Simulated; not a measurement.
# CH₅ClGeO: single points with varied inputs, part 2 of 2

Gaussian basis; the settings change from run to run.

## 7. wB97X/STO-3G

in.yaml reads:

```yaml
crystal:
  periodic: [false, false, false]
  atoms:
    - {symbol: C, position_ang: [-0.263318, 1.169925, -0.351343]}
    - {symbol: Ge, position_ang: [-0.259619, -0.643283, 0.326066]}
    - {symbol: O, position_ang: [1.304808, -1.090014, 1.022650]}
    - {symbol: Cl, position_ang: [-0.633262, -1.950248, -1.358598]}
    - {symbol: H, position_ang: [-1.240649, 1.408126, -0.772318]}
    - {symbol: H, position_ang: [-0.038949, 1.865444, 0.458774]}
    - {symbol: H, position_ang: [0.490637, 1.272086, -1.132522]}
    - {symbol: H, position_ang: [-1.284133, -0.966349, 1.415830]}
    - {symbol: H, position_ang: [2.012886, -1.112187, 0.374461]}
basis:
  gaussian: {orbitals: STO-3G}
hamiltonian: {xc: {name: wB97X}}
output: {forces: true}
```

Launch:

```
> dft run in.yaml --threads 4 --pin off --events-out ev --progress --plain --max-ram 10444MiB
```

Standard output, cut to the lines that bear on the results:

```text
Functional definition: wB97X
  name "wB97X"
  cite "Chai & Head-Gordon, J. Chem. Phys. 128, 084106 (2008) doi:10.1063/1.2834918"
  cite "Becke, J. Chem. Phys. 107, 8554 (1997) doi:10.1063/1.475007"
[...]
  # The coefficients of nought are those of the uniform gas.
[...]
      + exact_x_lr(omega)
[...]
      + integral(e_c_pw_opposite_spin*poly(b97_u_opposite, 1, cos1, cos2, cos3, cos4))
491 factors; integrals over basis functions are off by at most 4.1e-5 eV
165 factors; integrals over basis functions are off by at most 1.5e-6 eV
[...]
mean field -71380.26785943 eV, -2623.1764605508 hartree, gradient 7.9e-5 eV, S^2 0.000000; 0 other end points of the search recorded, 0 dependent functions left out
[...]
reference -71380.26784070 eV, -2623.1764598624 hartree; 34, 34 occupied and 8, 8 virtual orbitals, 491 factors
Total energy: -71380.26784070 eV, -2623.1764598624 hartree
Atom 0 at    -0.263318     1.169925    -0.351343 Å, force    -0.084230    -1.737721     0.506719 eV/Å
Atom 1 at    -0.259619    -0.643283     0.326066 Å, force     0.504692     0.312266     1.406858 eV/Å
Atom 2 at     1.304808    -1.090014     1.022650 Å, force    -3.551449     0.152130     2.045968 eV/Å
Atom 3 at    -0.633262    -1.950248    -1.358598 Å, force    -0.041179     0.063325     0.056317 eV/Å
Atom 4 at    -1.240649     1.408126    -0.772318 Å, force    -0.061642     0.208300    -0.072838 eV/Å
Atom 5 at    -0.038949     1.865444     0.458774 Å, force     0.002428     0.186178    -0.003624 eV/Å
Atom 6 at     0.490637     1.272086    -1.132522 Å, force     0.051703     0.207111    -0.109415 eV/Å
Atom 7 at    -1.284133    -0.966349     1.415830 Å, force     1.316187     0.433178    -1.427632 eV/Å
Atom 8 at     2.012886    -1.112187     0.374461 Å, force     1.863489     0.175233    -2.402354 eV/Å
Dipole moment:     0.146363     0.492684     0.226627 e Å
```

Run time: 1.3 s. Hardware: 4 threads of Arm Neoverse V2, shared host.

Largest force 4.101 eV/Å, dipole 2.70 D.

## 8. wB97/aug-cc-pVDZ

Set apart from the defaults: unrestricted orbitals.

Edit in.yaml of step 7 so:

```diff
@@ -13,4 +13,5 @@
 basis:
-  gaussian: {orbitals: STO-3G}
-hamiltonian: {xc: {name: wB97X}}
+  gaussian: {orbitals: aug-cc-pVDZ}
+magnetization: {spin_polarized: true, initial_magnetization: 0}
+hamiltonian: {xc: {name: wB97}}
 output: {forces: true}
```

Same command.

Standard output, cut to the lines that bear on the results:

```text
Functional definition: wB97
  name "wB97"
  cite "Chai & Head-Gordon, J. Chem. Phys. 128, 084106 (2008) doi:10.1063/1.2834918"
  cite "Becke, J. Chem. Phys. 107, 8554 (1997) doi:10.1063/1.475007"
[...]
  # The coefficients of nought are those of the uniform gas.
[...]
      + integral(e_c_pw_opposite_spin*poly(b97_u_opposite, 1, cos1, cos2, cos3, cos4))
1499 factors; their error is unknown
686 factors; integrals over basis functions are off by at most 2.5e-5 eV
[...]
mean field -72211.96283471 eV, -2653.7406871490 hartree, gradient 8.1e-5 eV, S^2 0.000000; 0 other end points of the search recorded, 0 dependent functions left out
[...]
reference -72211.96281619 eV, -2653.7406864685 hartree; 34, 34 occupied and 120, 120 virtual orbitals, 1499 factors
Total energy: -72211.96281619 eV, -2653.7406864685 hartree
Atom 0 at    -0.263318     1.169925    -0.351343 Å, force    -0.000833    -0.412945     0.148402 eV/Å
Atom 1 at    -0.259619    -0.643283     0.326066 Å, force    -0.561187     0.366908    -0.029315 eV/Å
Atom 2 at     1.304808    -1.090014     1.022650 Å, force     0.376970    -0.138072     0.197902 eV/Å
Atom 3 at    -0.633262    -1.950248    -1.358598 Å, force    -0.012230    -0.068495    -0.085449 eV/Å
Atom 4 at    -1.240649     1.408126    -0.772318 Å, force    -0.239356     0.064078    -0.109986 eV/Å
Atom 5 at    -0.038949     1.865444     0.458774 Å, force     0.054958     0.174357     0.189569 eV/Å
Atom 6 at     0.490637     1.272086    -1.132522 Å, force     0.186842     0.035991    -0.201183 eV/Å
Atom 7 at    -1.284133    -0.966349     1.415830 Å, force     0.052954    -0.000916    -0.077665 eV/Å
Atom 8 at     2.012886    -1.112187     0.374461 Å, force     0.141881    -0.020905    -0.032276 eV/Å
Dipole moment:     0.031376     0.504417     0.001904 e Å
```

It took 10 s on 4 threads of Arm Neoverse V2, shared host; peak memory 0.61 GiB.

Largest force 0.671 eV/Å, dipole 2.43 D, ⟨S²⟩ 0.000.

## 9. r2SCAN50/def2-SVPD

This run has atoms shaken by 0.03 Å.

in.yaml reads:

```yaml
crystal:
  periodic: [false, false, false]
  atoms:
    - {symbol: C, position_ang: [-0.215816, 1.189038, -0.339596]}
    - {symbol: Ge, position_ang: [-0.234200, -0.705244, 0.327690]}
    - {symbol: O, position_ang: [1.315629, -1.070055, 1.020879]}
    - {symbol: Cl, position_ang: [-0.609300, -1.895267, -1.421854]}
    - {symbol: H, position_ang: [-1.263998, 1.423071, -0.750004]}
    - {symbol: H, position_ang: [-0.068522, 1.867186, 0.452517]}
    - {symbol: H, position_ang: [0.496900, 1.283455, -1.101633]}
    - {symbol: H, position_ang: [-1.258965, -0.985224, 1.376146]}
    - {symbol: H, position_ang: [1.991718, -1.128690, 0.378226]}
basis:
  gaussian: {orbitals: def2-SVPD}
hamiltonian: {xc: {name: r2SCAN50}}
output: {forces: true}
```

Launched as before.

Standard output, cut to the lines that bear on the results:

```text
Functional definition: r2SCAN50
  name "r2SCAN50"
  cite "Bursch, Neugebauer, Ehlert & Grimme, J. Chem. Phys. 156, 134105 (2022) doi:10.1063/5.0086040"
  cite "Furness, Kaplan, Ning, Perdew & Sun, J. Phys. Chem. Lett. 11, 8208 (2020) doi:10.1021/acs.jpclett.0c02405"
  cite "Furness, Kaplan, Ning, Perdew & Sun, J. Phys. Chem. Lett. 11, 9248 (2020) doi:10.1021/acs.jpclett.0c03077"
  parent r2scan
[...]
1429 factors; integrals over basis functions are off by at most 1.3e-3 eV
[...]
mean field -72190.93199360 eV, -2652.9678179935 hartree, gradient 2.7e-5 eV, S^2 0.000000; 0 other end points of the search recorded, 0 dependent functions left out
[...]
reference -72190.93200339 eV, -2652.9678183534 hartree; 34, 34 occupied and 114, 114 virtual orbitals, 1429 factors
Total energy: -72190.93200339 eV, -2652.9678183534 hartree
Atom 0 at    -0.215816     1.189038    -0.339596 Å, force    -3.389887    -1.988942     0.047722 eV/Å
Atom 1 at    -0.234200    -0.705244     0.327690 Å, force    -0.262297     2.203465    -0.668668 eV/Å
Atom 2 at     1.315629    -1.070055     1.020879 Å, force    -0.295942    -0.318993     0.589810 eV/Å
Atom 3 at    -0.609300    -1.895267    -1.421854 Å, force     0.051283    -0.234386    -0.053263 eV/Å
Atom 4 at    -1.263998     1.423071    -0.750004 Å, force     1.662171    -0.448648     0.411250 eV/Å
Atom 5 at    -0.068522     1.867186     0.452517 Å, force     0.517776     0.838387     1.093624 eV/Å
Atom 6 at     0.496900     1.283455    -1.101633 Å, force     1.103197     0.275479    -1.162611 eV/Å
Atom 7 at    -1.258965    -0.985224     1.376146 Å, force    -0.297531    -0.231839     0.267919 eV/Å
Atom 8 at     1.991718    -1.128690     0.378226 Å, force     0.911231    -0.094523    -0.525783 eV/Å
Dipole moment:     0.029357     0.366623     0.017421 e Å
```

It took 4.2 s on 4 threads of Arm Neoverse V2, shared host; peak memory 0.43 GiB.

Largest force 3.931 eV/Å, dipole 1.77 D.

## 10. SPW92/x2c-TZVPPall

in.yaml reads:

```yaml
crystal:
  periodic: [false, false, false]
  atoms:
    - {symbol: C, position_ang: [-0.263318, 1.169925, -0.351343]}
    - {symbol: Ge, position_ang: [-0.259619, -0.643283, 0.326066]}
    - {symbol: O, position_ang: [1.304808, -1.090014, 1.022650]}
    - {symbol: Cl, position_ang: [-0.633262, -1.950248, -1.358598]}
    - {symbol: H, position_ang: [-1.240649, 1.408126, -0.772318]}
    - {symbol: H, position_ang: [-0.038949, 1.865444, 0.458774]}
    - {symbol: H, position_ang: [0.490637, 1.272086, -1.132522]}
    - {symbol: H, position_ang: [-1.284133, -0.966349, 1.415830]}
    - {symbol: H, position_ang: [2.012886, -1.112187, 0.374461]}
basis:
  gaussian: {orbitals: x2c-TZVPPall}
hamiltonian: {xc: {name: SPW92}}
output: {forces: true}
```

The command is unchanged.

Standard output, cut to the lines that bear on the results:

```text
Functional definition: SPW92
  name "SPW92"
  cite "Dirac, Proc. Camb. Phil. Soc. 26, 376 (1930) doi:10.1017/S0305004100016108"
  cite "Slater, Phys. Rev. 81, 385 (1951) doi:10.1103/PhysRev.81.385"
  cite "Perdew & Wang, Phys. Rev. B 45, 13244 (1992) doi:10.1103/PhysRevB.45.13244"
[...]
1303 factors; their error is unknown
[...]
mean field -72688.29206319 eV, -2671.2454634284 hartree, gradient 3.3e-5 eV, S^2 0.000000; 0 other end points of the search recorded, 0 dependent functions left out
[...]
reference -72688.29209973 eV, -2671.2454647710 hartree; 34, 34 occupied and 188, 188 virtual orbitals, 1303 factors
Total energy: -72688.29209973 eV, -2671.2454647710 hartree
Relativity: scalar
Atom 0 at    -0.263318     1.169925    -0.351343 Å, force     0.025059    -0.461136     0.157428 eV/Å
Atom 1 at    -0.259619    -0.643283     0.326066 Å, force     0.027594     0.241855    -0.180133 eV/Å
Atom 2 at     1.304808    -1.090014     1.022650 Å, force    -0.558450     0.023565     0.417896 eV/Å
Atom 3 at    -0.633262    -1.950248    -1.358598 Å, force     0.034702     0.103721     0.114025 eV/Å
Atom 4 at    -1.240649     1.408126    -0.772318 Å, force    -0.260245     0.006731    -0.097335 eV/Å
Atom 5 at    -0.038949     1.865444     0.458774 Å, force     0.061007     0.129507     0.231701 eV/Å
Atom 6 at     0.490637     1.272086    -1.132522 Å, force     0.194539    -0.021593    -0.192925 eV/Å
Atom 7 at    -1.284133    -0.966349     1.415830 Å, force     0.063286    -0.022251    -0.014056 eV/Å
Atom 8 at     2.012886    -1.112187     0.374461 Å, force     0.412507    -0.000398    -0.436601 eV/Å
Dipole moment:     0.056747     0.474848    -0.020730 e Å
```

Wall time 1.6 s (4 threads of Arm Neoverse V2, shared host); peak memory 0.29 GiB.

Largest force 0.698 eV/Å, dipole 2.30 D.

## 11. The runs in one table

```
                level  charge  multiplicity  geometry  functions  energy (eV)   time
   r2SCAN0/def2-TZVPP       0             1   relaxed        222   -72206.888  4.4 s
        B3LYP5/6-31G*       0             1    shaken         94   -72194.364  1.8 s
CAM-B3LYP/aug-pcseg-2       0             1    shaken        316   -72188.554   12 s
       RPA/cc-pVTZ-DK      -1             2   relaxed        207   -72783.237   68 s
      BHLYP/def2-TZVP       0             3   relaxed        177   -72201.050  6.5 s
         wB97X/STO-3G       0             1   relaxed         42   -71380.268  1.3 s
     wB97/aug-cc-pVDZ       0             1   relaxed        154   -72211.963   10 s
   r2SCAN50/def2-SVPD       0             1    shaken        148   -72190.932  4.2 s
   SPW92/x2c-TZVPPall       0             1   relaxed        222   -72688.292  1.6 s
```

## 12. Outcome

What follows sums up all 2 parts.

```
                                         quantity                 value
                                             runs                     9
                                         quickest   wB97X/STO-3G, 1.3 s
                                          slowest  RPA/cc-pVTZ-DK, 68 s
spread of total energies, same state and geometry             1308.0 eV
                  dipole, same state and geometry        2.30 to 2.70 D
```

RPA/cc-pVTZ-DK took 52 times as long as wB97X/STO-3G. The jobs differ in tasks and options as well as level. Total energies at one charge and spin differ by 1308 eV between levels, so only differences within one level mean anything. Some of these runs are scalar-relativistic and others not, which shifts the totals of all-electron atoms past neon by eV; core potentials, where a basis has them, take the core out of the total altogether. At the PBE0-D4/def2-TZVP geometry and in the same state, runs without warnings or point charges leave forces up to 4.10 eV/Å (wB97X/STO-3G), against 118.5 eV/Å where the atoms were moved. At that geometry and state the dipole changes by 17 % between the lowest and highest value.
